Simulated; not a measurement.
# GaHCl₂ (singlet): PBE, r2SCAN, PBE0, B3LYP, wB97M-V, B2PLYP, PBE-QIDH, RPA-PBE over displaced geometries, cc-pVDZ

Aim: run GaHCl₂ (singlet) with these functionals over displaced geometries, and hold them against the top wave-function level at the same points.

Method: cc-pVDZ, all electrons in the functionals, frozen cores in the correlation of double hybrids and RPA; program: unnamed code, Gaussian basis.

Plan: PBE, r2SCAN, PBE0, B3LYP, wB97M-V, B2PLYP, PBE-QIDH, RPA-PBE, at charge 0, singlet; displaced geometry v1; displaced geometry v2 (not every functional at every point).

8 further runs of the same task are left out: 2 for a known fault of the program, 2 that didn't finish, 4 set aside as unsound or not needed.

**1. The geometry**

The geometry is a PBE0/def2-TZVP stationary point (not a proven minimum). No spin-orbit coupling is included. The filled d shell of Ga may be among the frozen orbitals whatever the setting's name suggests; the logs give the count.

4 atoms, charge 0, spin multiplicity 1.

Atoms are counted from 1 here; the program's logs count them from 0.

Bond lengths: Cl1–Ga2 2.129 Å, Ga2–Cl3 2.129 Å, Ga2–H4 1.545 Å. Angles: Cl1–Ga2–Cl3 115.3°, Cl1–Ga2–H4 122.3°, Cl3–Ga2–H4 122.3°.

No dispersion term is added; wB97M-V holds VV10 nonlocal correlation. B3LYP takes the VWN-RPA correlation.

The geometry shown and the zero of energy belong to the point charge 0, singlet. The yardstick, RCCSDT(Q), and other wave-function levels (R restricted, U unrestricted, valence and pair active spaces) come from earlier runs.

**2. PBE, charge 0, singlet**

in.yaml

```yaml
crystal:
  periodic: [false, false, false]
  atoms:
    - {symbol: Cl, position_ang: [0.000000, -0.579616, 1.798512]}
    - {symbol: Ga, position_ang: [0.000000, 0.559032, 0.000000]}
    - {symbol: Cl, position_ang: [0.000000, -0.579616, -1.798512]}
    - {symbol: H, position_ang: [0.000000, 2.104198, 0.000000]}
basis:
  gaussian: {orbitals: cc-pVDZ}
hamiltonian: {xc: {name: PBE}}
output: {orbitals: {seedname: orbitals}}
```

Started as:

```sh
$ dft run in.yaml --threads 1 --pin off --events-out ev --progress --plain --max-ram 2393MiB
```

Output:

```text
Functional definition: PBE
  name "PBE"
  cite "Perdew, Burke & Ernzerhof, Phys. Rev. Lett. 77, 3865 (1996) doi:10.1103/PhysRevLett.77.3865"
  parent pbe
  parameter kappa = 0.804
  parameter beta = 0.06672455060314922
  exchange = pbe_x(kappa = kappa, mu = beta*pi^2/3)
  correlation = pbe_c(beta = beta)
758 factors; integrals over basis functions are off by at most 8.9e-4 eV
mean field evaluation 1: about -77422.0005 eV, gradient 2.3e1 eV
mean field evaluation 2: about -77420.3608 eV, gradient 3.3e1 eV
mean field evaluation 4: about -77423.4173 eV, gradient 5.8e-1 eV
mean field evaluation 8: about -77423.4212 eV, gradient 4.4e-3 eV
mean field -77423.42120685 eV, -2845.2582498720 hartree, gradient 2.9e-5 eV, S^2 0.000000; 0 other end points of the search recorded, 0 dependent functions left out
reference -77423.42124118 eV, -2845.2582511334 hartree; 33, 33 occupied and 35, 35 virtual orbitals, 758 factors
Total energy: -77423.42124118 eV, -2845.2582511334 hartree
```

It took 2.6 s on 1 thread of Intel Xeon at 2.70GHz, shared host.

**3. PBE, displaced geometry v1**

in.yaml

```yaml
crystal:
  periodic: [false, false, false]
  atoms:
    - {symbol: Cl, position_ang: [-0.010991, -0.582335, 1.817631]}
    - {symbol: Ga, position_ang: [-0.011824, 0.540170, 0.007966]}
    - {symbol: Cl, position_ang: [0.036140, -0.539168, -1.833159]}
    - {symbol: H, position_ang: [-0.066637, 2.081832, -0.004845]}
basis:
  gaussian: {orbitals: cc-pVDZ}
hamiltonian: {xc: {name: PBE}}
output: {orbitals: {seedname: orbitals}}
```

Same command.

Output:

```text
Functional definition: PBE
  name "PBE"
  cite "Perdew, Burke & Ernzerhof, Phys. Rev. Lett. 77, 3865 (1996) doi:10.1103/PhysRevLett.77.3865"
  parent pbe
  parameter kappa = 0.804
  parameter beta = 0.06672455060314922
  exchange = pbe_x(kappa = kappa, mu = beta*pi^2/3)
  correlation = pbe_c(beta = beta)
757 factors; integrals over basis functions are off by at most 8.9e-4 eV
mean field evaluation 1: about -77421.9984 eV, gradient 2.3e1 eV
mean field evaluation 2: about -77420.3584 eV, gradient 3.3e1 eV
mean field evaluation 4: about -77423.4177 eV, gradient 5.8e-1 eV
mean field evaluation 8: about -77423.4208 eV, gradient 1.3e-2 eV
mean field -77423.42080685 eV, -2845.2582351724 hartree, gradient 5.8e-5 eV, S^2 0.000000; 0 other end points of the search recorded, 0 dependent functions left out
reference -77423.42084122 eV, -2845.2582364352 hartree; 33, 33 occupied and 35, 35 virtual orbitals, 757 factors
Total energy: -77423.42084122 eV, -2845.2582364352 hartree
```

Run time: 1.6 s. Hardware: 1 thread of Intel Xeon at 2.70GHz, shared host.

From charge 0, singlet: 0.0 kcal/mol.

**4. PBE, displaced geometry v2**

in.yaml

```yaml
crystal:
  periodic: [false, false, false]
  atoms:
    - {symbol: Cl, position_ang: [0.103289, -0.577154, 1.791796]}
    - {symbol: Ga, position_ang: [-0.061585, 0.569868, 0.004878]}
    - {symbol: Cl, position_ang: [0.015035, -0.601204, -1.801814]}
    - {symbol: H, position_ang: [0.098144, 2.027340, 0.014912]}
basis:
  gaussian: {orbitals: cc-pVDZ}
hamiltonian: {xc: {name: PBE}}
output: {orbitals: {seedname: orbitals}}
```

The command is unchanged.

Output:

```text
Functional definition: PBE
  name "PBE"
  cite "Perdew, Burke & Ernzerhof, Phys. Rev. Lett. 77, 3865 (1996) doi:10.1103/PhysRevLett.77.3865"
  parent pbe
  parameter kappa = 0.804
  parameter beta = 0.06672455060314922
  exchange = pbe_x(kappa = kappa, mu = beta*pi^2/3)
  correlation = pbe_c(beta = beta)
757 factors; integrals over basis functions are off by at most 8.7e-4 eV
mean field evaluation 1: about -77421.8526 eV, gradient 2.3e1 eV
mean field evaluation 2: about -77420.0361 eV, gradient 3.4e1 eV
mean field evaluation 4: about -77423.3243 eV, gradient 6.4e-1 eV
mean field evaluation 8: about -77423.3286 eV, gradient 1.6e-2 eV
mean field -77423.32862705 eV, -2845.2548476271 hartree, gradient 5.0e-5 eV, S^2 0.000000; 0 other end points of the search recorded, 0 dependent functions left out
reference -77423.32866134 eV, -2845.2548488874 hartree; 33, 33 occupied and 35, 35 virtual orbitals, 757 factors
Total energy: -77423.32866134 eV, -2845.2548488874 hartree
```

Wall time 1.8 s (1 thread of Intel Xeon at 2.70GHz, shared host).

From charge 0, singlet: +2.1 kcal/mol.

**5. r2SCAN, charge 0, singlet**

in.yaml

```yaml
crystal:
  periodic: [false, false, false]
  atoms:
    - {symbol: Cl, position_ang: [0.000000, -0.579616, 1.798512]}
    - {symbol: Ga, position_ang: [0.000000, 0.559032, 0.000000]}
    - {symbol: Cl, position_ang: [0.000000, -0.579616, -1.798512]}
    - {symbol: H, position_ang: [0.000000, 2.104198, 0.000000]}
basis:
  gaussian: {orbitals: cc-pVDZ}
hamiltonian: {xc: {name: r2SCAN}}
```

The command is unchanged.

Output:

```text
Functional definition: r2SCAN
  name "r2SCAN"
  cite "Furness, Kaplan, Ning, Perdew & Sun, J. Phys. Chem. Lett. 11, 8208 (2020) doi:10.1021/acs.jpclett.0c02405"
  cite "Furness, Kaplan, Ning, Perdew & Sun, J. Phys. Chem. Lett. 11, 9248 (2020) doi:10.1021/acs.jpclett.0c03077"
  parent r2scan
  parameter k0 = 0.174
  parameter k1 = 0.065
  parameter a1 = 4.9479
  exchange = r2scan_x(k0 = k0, k1 = k1, a1 = a1)
  correlation = r2scan_c
758 factors; integrals over basis functions are off by at most 8.9e-4 eV
mean field evaluation 1: about -77438.7617 eV, gradient 2.0e1 eV
mean field evaluation 2: about -77437.9728 eV, gradient 2.6e1 eV
mean field evaluation 4: about -77439.8398 eV, gradient 3.3e-1 eV
mean field evaluation 8: about -77439.8324 eV, gradient 1.0e-2 eV
mean field -77439.83235398 eV, -2845.8613484053 hartree, gradient 1.7e-5 eV, S^2 0.000000; 0 other end points of the search recorded, 0 dependent functions left out
reference -77439.83236351 eV, -2845.8613487552 hartree; 33, 33 occupied and 35, 35 virtual orbitals, 758 factors
Total energy: -77439.83236351 eV, -2845.8613487552 hartree
```

It took 3.6 s on 1 thread of Intel Xeon at 2.70GHz, shared host.

**6. r2SCAN, displaced geometry v1**

in.yaml

```yaml
crystal:
  periodic: [false, false, false]
  atoms:
    - {symbol: Cl, position_ang: [-0.010991, -0.582335, 1.817631]}
    - {symbol: Ga, position_ang: [-0.011824, 0.540170, 0.007966]}
    - {symbol: Cl, position_ang: [0.036140, -0.539168, -1.833159]}
    - {symbol: H, position_ang: [-0.066637, 2.081832, -0.004845]}
basis:
  gaussian: {orbitals: cc-pVDZ}
hamiltonian: {xc: {name: r2SCAN}}
```

Same command.

Output:

```text
Functional definition: r2SCAN
  name "r2SCAN"
  cite "Furness, Kaplan, Ning, Perdew & Sun, J. Phys. Chem. Lett. 11, 8208 (2020) doi:10.1021/acs.jpclett.0c02405"
  cite "Furness, Kaplan, Ning, Perdew & Sun, J. Phys. Chem. Lett. 11, 9248 (2020) doi:10.1021/acs.jpclett.0c03077"
  parent r2scan
  parameter k0 = 0.174
  parameter k1 = 0.065
  parameter a1 = 4.9479
  exchange = r2scan_x(k0 = k0, k1 = k1, a1 = a1)
  correlation = r2scan_c
757 factors; integrals over basis functions are off by at most 8.9e-4 eV
mean field evaluation 1: about -77438.7573 eV, gradient 2.0e1 eV
mean field evaluation 2: about -77437.9669 eV, gradient 2.6e1 eV
mean field evaluation 4: about -77439.8369 eV, gradient 3.3e-1 eV
mean field evaluation 8: about -77439.8295 eV, gradient 1.2e-2 eV
mean field -77439.82953067 eV, -2845.8612446502 hartree, gradient 1.4e-5 eV, S^2 0.000000; 0 other end points of the search recorded, 0 dependent functions left out
reference -77439.82954020 eV, -2845.8612450007 hartree; 33, 33 occupied and 35, 35 virtual orbitals, 757 factors
Total energy: -77439.82954020 eV, -2845.8612450007 hartree
```

Wall time 2.9 s (1 thread of Intel Xeon at 2.70GHz, shared host).

From charge 0, singlet: +0.1 kcal/mol.

**7. r2SCAN, displaced geometry v2**

in.yaml

```yaml
crystal:
  periodic: [false, false, false]
  atoms:
    - {symbol: Cl, position_ang: [0.103289, -0.577154, 1.791796]}
    - {symbol: Ga, position_ang: [-0.061585, 0.569868, 0.004878]}
    - {symbol: Cl, position_ang: [0.015035, -0.601204, -1.801814]}
    - {symbol: H, position_ang: [0.098144, 2.027340, 0.014912]}
basis:
  gaussian: {orbitals: cc-pVDZ}
hamiltonian: {xc: {name: r2SCAN}}
```

The command is unchanged.

Output:

```text
Functional definition: r2SCAN
  name "r2SCAN"
  cite "Furness, Kaplan, Ning, Perdew & Sun, J. Phys. Chem. Lett. 11, 8208 (2020) doi:10.1021/acs.jpclett.0c02405"
  cite "Furness, Kaplan, Ning, Perdew & Sun, J. Phys. Chem. Lett. 11, 9248 (2020) doi:10.1021/acs.jpclett.0c03077"
  parent r2scan
  parameter k0 = 0.174
  parameter k1 = 0.065
  parameter a1 = 4.9479
  exchange = r2scan_x(k0 = k0, k1 = k1, a1 = a1)
  correlation = r2scan_c
757 factors; integrals over basis functions are off by at most 8.7e-4 eV
mean field evaluation 1: about -77438.6354 eV, gradient 2.1e1 eV
mean field evaluation 2: about -77437.7580 eV, gradient 2.7e1 eV
mean field evaluation 4: about -77439.7583 eV, gradient 3.7e-1 eV
mean field evaluation 8: about -77439.7504 eV, gradient 3.6e-2 eV
mean field -77439.75044865 eV, -2845.8583384398 hartree, gradient 8.0e-5 eV, S^2 0.000000; 0 other end points of the search recorded, 0 dependent functions left out
reference -77439.75045821 eV, -2845.8583387909 hartree; 33, 33 occupied and 35, 35 virtual orbitals, 757 factors
Total energy: -77439.75045821 eV, -2845.8583387909 hartree
```

It took 3.1 s on 1 thread of Intel Xeon at 2.70GHz, shared host.

From charge 0, singlet: +1.9 kcal/mol.

**8. PBE0, charge 0, singlet**

in.yaml

```yaml
crystal:
  periodic: [false, false, false]
  atoms:
    - {symbol: Cl, position_ang: [0.000000, -0.579616, 1.798512]}
    - {symbol: Ga, position_ang: [0.000000, 0.559032, 0.000000]}
    - {symbol: Cl, position_ang: [0.000000, -0.579616, -1.798512]}
    - {symbol: H, position_ang: [0.000000, 2.104198, 0.000000]}
basis:
  gaussian: {orbitals: cc-pVDZ}
hamiltonian: {xc: {name: PBE0}}
output: {orbitals: {seedname: orbitals}}
```

Same command.

Output:

```text
Functional definition: PBE0
  name "PBE0"
  cite "Adamo & Barone, J. Chem. Phys. 110, 6158 (1999) doi:10.1063/1.478522"
  cite "Perdew, Burke & Ernzerhof, Phys. Rev. Lett. 77, 3865 (1996) doi:10.1103/PhysRevLett.77.3865"
  parent pbe
  parameter a = 0.25
  parameter kappa = 0.804
  parameter beta = 0.06672455060314922
  exchange = (1 - a)*pbe_x(kappa = kappa, mu = beta*pi^2/3) + a*exact_x
  correlation = pbe_c(beta = beta)
758 factors; integrals over basis functions are off by at most 8.9e-4 eV
mean field evaluation 1: about -77425.6778 eV, gradient 1.9e1 eV
mean field evaluation 2: about -77425.3905 eV, gradient 2.1e1 eV
mean field evaluation 4: about -77426.6681 eV, gradient 2.7e-1 eV
mean field evaluation 8: about -77426.7106 eV, gradient 1.9e-2 eV
mean field -77426.71063426 eV, -2845.3791340997 hartree, gradient 6.5e-5 eV, S^2 0.000000; 0 other end points of the search recorded, 0 dependent functions left out
reference -77426.71065982 eV, -2845.3791350388 hartree; 33, 33 occupied and 35, 35 virtual orbitals, 758 factors
Total energy: -77426.71065982 eV, -2845.3791350388 hartree
```

Run time: 3.3 s. Hardware: 1 thread of Intel Xeon at 2.70GHz, shared host.

Orbitals, density, ELF and potential are computed afterwards from the orbital file.

Frontier orbitals at PBE0/cc-pVDZ, with the share of their density that lies nearest to each atom:

```tsv
orbital	energy (eV)	lies on
HOMO	-9.10	Cl1, Cl3 about 49 % each
LUMO	-1.69	Ga2 65 %; H4 15 %; Cl1, Cl3 about 10 % each
```

ELF in a plane through or near 4 of the atoms.

Ten even steps from '0' (0.00) to '9' (1.00):
```
0000000000000000000000000000
0000000000000000000000000000
0000000000000110000000000000
0000000000268998620000000000
0000000003799999973000000000
0000000004899999984000000000
0000000001699999961000000000
0000000000245555420000000000
0000133321122442111233310000
0002467765316346135677642000
0004688877733653377788864000
0014788343772112763428874100
0004687363673113763637864000
0002578768872003788678752000
0001257888861001688887521000
0000012455430000345542100000
0000000111100000011110000000
0000000000000000000000000000
0000000000000000000000000000
0000000000000000000000000000
```
The map spans 8.8 Å across and 8.7 Å up, centred on the molecule. Atoms in the plane (x, y in Å): Cl1 (1.8, -1.0), Ga2 (0.0, 0.2), Cl3 (-1.8, -1.0), H4 (0.0, 1.7).

On the surface of density 0.002 e/bohr³ the electrostatic potential runs from -0.53 V near Cl1 to 2.90 V near Ga2.

**9. PBE0, displaced geometry v1**

in.yaml

```yaml
crystal:
  periodic: [false, false, false]
  atoms:
    - {symbol: Cl, position_ang: [-0.010991, -0.582335, 1.817631]}
    - {symbol: Ga, position_ang: [-0.011824, 0.540170, 0.007966]}
    - {symbol: Cl, position_ang: [0.036140, -0.539168, -1.833159]}
    - {symbol: H, position_ang: [-0.066637, 2.081832, -0.004845]}
basis:
  gaussian: {orbitals: cc-pVDZ}
hamiltonian: {xc: {name: PBE0}}
output: {orbitals: {seedname: orbitals}}
```

Same command.

Output:

```text
Functional definition: PBE0
  name "PBE0"
  cite "Adamo & Barone, J. Chem. Phys. 110, 6158 (1999) doi:10.1063/1.478522"
  cite "Perdew, Burke & Ernzerhof, Phys. Rev. Lett. 77, 3865 (1996) doi:10.1103/PhysRevLett.77.3865"
  parent pbe
  parameter a = 0.25
  parameter kappa = 0.804
  parameter beta = 0.06672455060314922
  exchange = (1 - a)*pbe_x(kappa = kappa, mu = beta*pi^2/3) + a*exact_x
  correlation = pbe_c(beta = beta)
757 factors; integrals over basis functions are off by at most 8.9e-4 eV
mean field evaluation 1: about -77425.6760 eV, gradient 1.9e1 eV
mean field evaluation 2: about -77425.3852 eV, gradient 2.1e1 eV
mean field evaluation 4: about -77426.6663 eV, gradient 2.7e-1 eV
mean field evaluation 8: about -77426.7079 eV, gradient 2.1e-2 eV
mean field -77426.70790799 eV, -2845.3790339112 hartree, gradient 2.9e-5 eV, S^2 0.000000; 0 other end points of the search recorded, 0 dependent functions left out
reference -77426.70793359 eV, -2845.3790348519 hartree; 33, 33 occupied and 35, 35 virtual orbitals, 757 factors
Total energy: -77426.70793359 eV, -2845.3790348519 hartree
```

Wall time 3.5 s (1 thread of Intel Xeon at 2.70GHz, shared host).

From charge 0, singlet: +0.1 kcal/mol.

The fields below are evaluated on a grid from the run's orbitals.

Frontier orbitals at PBE0/cc-pVDZ, with the share of their density that lies nearest to each atom:

```tsv
orbital	energy (eV)	lies on
HOMO	-9.10	Cl3 66 %; H4 16 %; Cl1 14 %
LUMO	-1.69	Ga2 61 %; H4 18 %; Cl1, Cl3 about 11 % each
```

ELF in a plane through or near 4 of the atoms.

Values, 10 rows by 14 columns:
```
0.00 0.00 0.00 0.00 0.00 0.00 0.00 0.00 0.00 0.00 0.00 0.00 0.00 0.00
0.00 0.00 0.00 0.00 0.00 0.01 0.09 0.15 0.04 0.00 0.00 0.00 0.00 0.00
0.00 0.00 0.00 0.00 0.03 0.90 1.00 1.00 0.97 0.13 0.00 0.00 0.00 0.00
0.00 0.00 0.00 0.00 0.02 0.78 0.99 1.00 0.94 0.05 0.00 0.00 0.00 0.00
0.00 0.01 0.16 0.37 0.24 0.19 0.21 0.41 0.19 0.24 0.44 0.38 0.10 0.00
0.00 0.14 0.60 0.88 0.78 0.61 0.29 0.56 0.21 0.78 0.85 0.83 0.41 0.01
0.00 0.14 0.63 0.67 0.83 0.75 0.48 0.20 0.71 0.43 0.37 0.81 0.37 0.01
0.00 0.03 0.27 0.76 0.88 0.80 0.31 0.04 0.51 0.85 0.84 0.49 0.11 0.00
0.00 0.00 0.01 0.10 0.20 0.15 0.02 0.00 0.04 0.13 0.11 0.02 0.00 0.00
0.00 0.00 0.00 0.00 0.00 0.00 0.00 0.00 0.00 0.00 0.00 0.00 0.00 0.00
```
The map spans 8.9 Å across and 8.6 Å up, centred on the molecule. Atoms in the plane (x, y in Å): Cl1 (1.9, -0.9), Ga2 (0.0, 0.2), Cl3 (-1.8, -1.0), H4 (-0.1, 1.7).

On the surface of density 0.002 e/bohr³ the electrostatic potential runs from -0.50 V near Cl3 to 2.86 V near Ga2.

**10. PBE0, displaced geometry v2**

in.yaml

```yaml
crystal:
  periodic: [false, false, false]
  atoms:
    - {symbol: Cl, position_ang: [0.103289, -0.577154, 1.791796]}
    - {symbol: Ga, position_ang: [-0.061585, 0.569868, 0.004878]}
    - {symbol: Cl, position_ang: [0.015035, -0.601204, -1.801814]}
    - {symbol: H, position_ang: [0.098144, 2.027340, 0.014912]}
basis:
  gaussian: {orbitals: cc-pVDZ}
hamiltonian: {xc: {name: PBE0}}
output: {orbitals: {seedname: orbitals}}
```

The command is unchanged.

Output:

```text
Functional definition: PBE0
  name "PBE0"
  cite "Adamo & Barone, J. Chem. Phys. 110, 6158 (1999) doi:10.1063/1.478522"
  cite "Perdew, Burke & Ernzerhof, Phys. Rev. Lett. 77, 3865 (1996) doi:10.1103/PhysRevLett.77.3865"
  parent pbe
  parameter a = 0.25
  parameter kappa = 0.804
  parameter beta = 0.06672455060314922
  exchange = (1 - a)*pbe_x(kappa = kappa, mu = beta*pi^2/3) + a*exact_x
  correlation = pbe_c(beta = beta)
757 factors; integrals over basis functions are off by at most 8.7e-4 eV
mean field evaluation 1: about -77425.5446 eV, gradient 1.9e1 eV
mean field evaluation 2: about -77425.2169 eV, gradient 2.2e1 eV
mean field evaluation 4: about -77426.5770 eV, gradient 2.9e-1 eV
mean field evaluation 8: about -77426.6194 eV, gradient 4.1e-2 eV
mean field -77426.61940872 eV, -2845.3757816229 hartree, gradient 2.9e-5 eV, S^2 0.000000; 0 other end points of the search recorded, 0 dependent functions left out
reference -77426.61943415 eV, -2845.3757825576 hartree; 33, 33 occupied and 35, 35 virtual orbitals, 757 factors
Total energy: -77426.61943415 eV, -2845.3757825576 hartree
```

It took 2.1 s on 1 thread of Intel Xeon at 2.70GHz, shared host.

From charge 0, singlet: +2.1 kcal/mol.

Orbitals, density, ELF and potential are computed afterwards from the orbital file.

Frontier orbitals at PBE0/cc-pVDZ, with the share of their density that lies nearest to each atom:

```tsv
orbital	energy (eV)	lies on
HOMO-1	-9.14	Cl1 54 %; Cl3 29 %; H4 14 %
HOMO	-9.03	Cl3 63 %; Cl1 35 %
LUMO	-1.96	Ga2 60 %; H4 19 %; Cl1, Cl3 about 11 % each
```

ELF in a plane through or near 4 of the atoms.

Values, 10 rows by 14 columns:
```
0.00 0.00 0.00 0.00 0.00 0.00 0.00 0.00 0.00 0.00 0.00 0.00 0.00 0.00
0.00 0.00 0.00 0.00 0.00 0.01 0.10 0.19 0.05 0.00 0.00 0.00 0.00 0.00
0.00 0.00 0.00 0.00 0.01 0.77 1.00 1.00 0.99 0.32 0.00 0.00 0.00 0.00
0.00 0.00 0.00 0.00 0.01 0.65 0.99 1.00 0.99 0.22 0.00 0.00 0.00 0.00
0.00 0.02 0.20 0.42 0.29 0.19 0.21 0.40 0.22 0.14 0.22 0.19 0.03 0.00
0.00 0.19 0.68 0.88 0.57 0.71 0.18 0.40 0.32 0.76 0.86 0.79 0.35 0.01
0.00 0.14 0.61 0.67 0.26 0.80 0.39 0.23 0.79 0.62 0.37 0.79 0.33 0.01
0.00 0.02 0.22 0.68 0.82 0.69 0.14 0.07 0.66 0.87 0.81 0.42 0.09 0.00
0.00 0.00 0.01 0.08 0.16 0.10 0.01 0.00 0.13 0.26 0.18 0.03 0.00 0.00
0.00 0.00 0.00 0.00 0.00 0.00 0.00 0.00 0.00 0.00 0.00 0.00 0.00 0.00
```
The map spans 8.9 Å across and 8.5 Å up, centred on the molecule. Atoms in the plane (x, y in Å): Cl1 (1.7, -1.0), Ga2 (0.0, 0.2), Cl3 (-1.8, -0.9), H4 (0.1, 1.7).

On the surface of density 0.002 e/bohr³ the electrostatic potential runs from -0.58 V near Cl3 to 3.09 V near Ga2.

**11. B3LYP, charge 0, singlet**

in.yaml

```yaml
crystal:
  periodic: [false, false, false]
  atoms:
    - {symbol: Cl, position_ang: [0.000000, -0.579616, 1.798512]}
    - {symbol: Ga, position_ang: [0.000000, 0.559032, 0.000000]}
    - {symbol: Cl, position_ang: [0.000000, -0.579616, -1.798512]}
    - {symbol: H, position_ang: [0.000000, 2.104198, 0.000000]}
basis:
  gaussian: {orbitals: cc-pVDZ}
hamiltonian: {xc: {name: B3LYP}}
```

Launched as before.

Output, shortened:

```text
Functional definition: B3LYP
  name "B3LYP"
  cite "Stephens, Devlin, Chabalowski & Frisch, J. Phys. Chem. 98, 11623 (1994) doi:10.1021/j100096a001"
  cite "Becke, Phys. Rev. A 38, 3098 (1988) doi:10.1103/PhysRevA.38.3098"
  cite "Lee, Yang & Parr, Phys. Rev. B 37, 785 (1988) doi:10.1103/PhysRevB.37.785"
  cite "Vosko, Wilk & Nusair, Can. J. Phys. 58, 1200 (1980) doi:10.1139/p80-159"
[...]
758 factors; integrals over basis functions are off by at most 8.9e-4 eV
[...]
mean field -77443.90428882 eV, -2846.0109892504 hartree, gradient 2.4e-5 eV, S^2 0.000000; 0 other end points of the search recorded, 0 dependent functions left out
reference -77443.90451396 eV, -2846.0109975241 hartree; 33, 33 occupied and 35, 35 virtual orbitals, 758 factors
Total energy: -77443.90451396 eV, -2846.0109975241 hartree
```

Wall time 2.5 s (1 thread of Intel Xeon at 2.70GHz, shared host).

(Part 1 of 2 ends here.)
